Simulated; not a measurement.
# AlRu: a test of stability by relaxation, part 3 of 3

The task, for AlRu: disturb the structure and relax it again and break the symmetry and see whether a relaxation comes back.

DFT PBE, scalar-relativistic, plane waves, PAW. The steps go on from the part before.

## Step 6: The reference cell

Reference values: F = -6417.4821 eV; pressure -0.10 GPa; largest force 0.000 eV/Å; gap on the mesh none (metal). It was computed beforehand with the settings of the runs below.

## Step 7: The disturbance

Atom 2 moved 1.20 Å. Displacements in the unstrained cell, with the mean shift removed:

| atom | ux (Å) | uy (Å) | uz (Å) |
| --- | --- | --- | --- |
| Al1 | 0.023 | 0.600 | 0.000 |
| Ru2 | -0.023 | -0.600 | 0.000 |

## Step 8: The disturbed cell, one point

Input file input.yaml:

```yaml
crystal:
  lattice:
    - [3.0040847246, 0.0, 0.0]
    - [0.0, 3.0040847246, 0.0]
    - [0.0, 0.0, 3.0040847246]
  atoms:
    - { symbol: Al, position: [0.0077747279, 0.1995766592, 8.22478e-05] }
    - { symbol: Ru, position: [0.4922252721, 0.3004233408, 0.4999177522] }
basis:
  ecutwfc: 420
kpoints:
  mp_grid: { grid: [12, 12, 12] }
hamiltonian:
  xc: pbe
scf:
  occupations: { method: gaussian, width: 0.15 }
output:
  forces: true
  stress: true
  eigenvalues: true
```

Command:

```bash
> dft run input.yaml --threads 2 --pin off --max-ram 5120MiB --backend cpu --events-out ev --progress --plain --runs-dir out
```

Log, shortened:

```text
Warning: RAYON_NUM_THREADS=2 ignored (pool sized by the plan → 2); use --threads N
[...]
Pseudopotentials: kind: paw
Pseudopotential: Al, paw, valence charge 3, recommended cutoff 420 eV (normal), Al.paw
Pseudopotential: Ru, paw, valence charge 16, recommended cutoff 420 eV (normal), Ru.paw
Functional definition: PBE
[...]
Crystal: 2 atoms, lattice volume = 27.110 Å³
[...]
  atom   2  Ru     1.53111003     3.20805742     0.01635738
[...]
--- Stress (GPa, compression-positive) ---
       94.505434       2.957493       0.015760
        2.957494      -1.558692       0.031570
        0.015760       0.031570      95.392070
  P = ⅓ Tr σ = 62.7796 GPa (627.796 kbar)
--- Band table (eV; the first three rows and the last of 868) ---
  k-point 0: bands = ["-56.0635", "-26.2900", "-26.2882", "-25.8379", "6.3648", "10.8309", "12.2532", "14.0480", "15.7867", "15.7898", "22.0894", "22.2426", "22.2710", "25.4063"]
[...]
```

Wall time 11 s (2 threads of Oxide Virtual Turin-like (Zen 5), shared host); peak memory 0.68 GiB.

## Step 9: Relaxation of the disturbed structure

Edit input.yaml of step 8 so:

```diff
@@ -20 +20,5 @@
   eigenvalues: true
+relax:
+  adjacent_minimum: "off"
+  f_tol: 0.01
+  max_steps: 80
```

Command:

```bash
> dft run input.yaml --threads 2 --pin off --max-ram 5120MiB --backend cpu --events-out ev --progress --plain --runs-dir out
```

Log, shortened:

```text
Warning: output.stress: scf.convergence.dr2_threshold = 1e-7 eV (the SCF's general default) is looser than the 2e-10 eV advised for a printed stress (1e-10 eV for each atom of the cell: 2). What an SCF threshold leaves in a stress goes as its square root, and in the free energy as the [...]
Warning: RAYON_NUM_THREADS=2 ignored (pool sized by the plan → 2); use --threads N
[...]
[... 3 set-up lines as earlier in the session ...]
[...]
        0.000000       0.000000      -0.104635
  P = ⅓ Tr σ = -0.1046 GPa (-1.046 kbar)
--- Band table (eV; the first three rows and the last of 868) ---
  k-point 0: bands = ["-55.9229", "-25.8746", "-25.8746", "-25.8746", "6.2856", "12.3739", "12.3739", "16.0439", "16.0439", "16.0439", "21.8942", "21.8942", "21.8942", "26.7298"]
[...]
--- Relaxed structure (6 steps of the walk, 6 accepted, 0 SCFs on fresh bases) ---
  F+E_penalty+E_count = -6417.48205420 eV   max|allowed force component| = 1.800e-3 eV/Å
  atoms:
    - { symbol: Al, position: [2.302668937077077e-5, 4.045607829834403e-5, 2.667705852197035e-7] }
    - { symbol: Ru, position: [0.4999769733106292, 0.4999595439217016, 0.49999973322941477] }
```

Run time: 63 s. Hardware: 2 threads of Oxide Virtual Turin-like (Zen 5), shared host; peak memory 0.74 GiB.

Relaxation path:

```
step  energy from step 1 (eV/cell)  largest force component (eV/Å)
   1                        0.0000                          3.2081
   2                       -1.7309                          4.6690
   3                       -3.2640                          2.9217
   4                       -3.8784                          0.1784
   5                       -3.8825                          0.0018
   6                       -3.8825                          0.0018
```

Step 1 is the start.

## Step 10: What came out

The summary covers parts 1 to 3. Changes of volume or cell count from the first structure of part 1.

| quantity | value |
| --- | --- |
| cost of the disturbance (test of stability by relaxation, step 3) | 53.6 meV/atom |
| end of the relaxation, from the reference (test of stability by relaxation, step 3) | +0.0 meV/atom |
| final space group (test of stability by relaxation, step 3) | Pm-3m (tolerance 0.05 Å; reference Pm-3m) |
| volume change (test of stability by relaxation, step 3) | +0.00 % |
| cost of the disturbance (test of stability by relaxation, step 7) | 1941.2 meV/atom |
| end of the relaxation, from the reference (test of stability by relaxation, step 7) | +0.0 meV/atom |
| final space group (test of stability by relaxation, step 7) | Pm-3m (tolerance 0.05 Å; reference Pm-3m) |

What this shows: Test of stability by relaxation, step 3: the relaxation returns to the undisturbed structure, within 1.5 meV/atom: a sign of a true local minimum against this disturbance. Test of stability by relaxation, step 7: the relaxation returns to the undisturbed structure, within 1.5 meV/atom: a sign of a true local minimum against this disturbance.
